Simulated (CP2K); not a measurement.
HfB:

```
CELL_PARAMETERS angstrom
3.26683 0.00000 0.00000
1.63342 2.82916 0.00000
1.63342 0.94305 2.66736
ATOMIC_POSITIONS crystal
Hf 0.50000 0.50000 0.50000
B 0.00000 0.00000 0.00000
```

Base run:

| Item | Value |
| --- | --- |
| Program | CP2K 2026.2 |
| Functional | PBE |
| Potentials or basis | POTENTIAL_UZH Hf GTH-SCAN-q12, B GTH-SCAN-q3; DZVP-MOLOPT-SR-GTH basis |
| Density cutoff | 6123 eV |
| k mesh | 10 × 10 × 10 |
| Occupations | fermi-dirac, width 0.05 eV |
| Spin | no spin polarisation |

Its results: band gap on the k mesh none (metal or under the smearing width); pressure 22.3 GPa.

**Question.** The run is repeated on the same cell with these changes: potentials or basis from POTENTIAL_UZH Hf GTH-SCAN-q12, B GTH-SCAN-q3; DZVP-MOLOPT-SR-GTH basis to GTH_POTENTIALS Hf GTH-PBE-q12, B GTH-PBE-q3; DZVP-MOLOPT-SR-GTH basis; potentials from Hf GTH-SCAN-q12 of POTENTIAL_UZH, B GTH-SCAN-q3 of POTENTIAL_UZH to Hf GTH-PBE-q12 of GTH_POTENTIALS, B GTH-PBE-q3 of GTH_POTENTIALS. What comes out?

**Answer.** Band gap on the k mesh none (metal or under the smearing width); pressure 29.4 GPa.

Caveats: spin-orbit coupling is left out, which moves the levels of the heavy elements; the basis of atomic orbitals isn't converged, which shifts pressures, moduli and gaps; the potentials were made for another functional, which shifts forces and pressure (some runs); the pressure on the cell as given is tens of GPa (some runs).

Cost: of two timed runs behind this (PBE band structure; inputs of 2 atoms), the shorter took 1.8 min of wall time and the longer 1.9 min, on one thread of Intel Xeon Platinum 8259CL (Skylake/Cascade Lake). Launch command: `OMP_NUM_THREADS=1 cp2k.psmp -i hfb_bands.inp -o hfb_bands.out`. The hosts were shared with other jobs, which can slow a run.
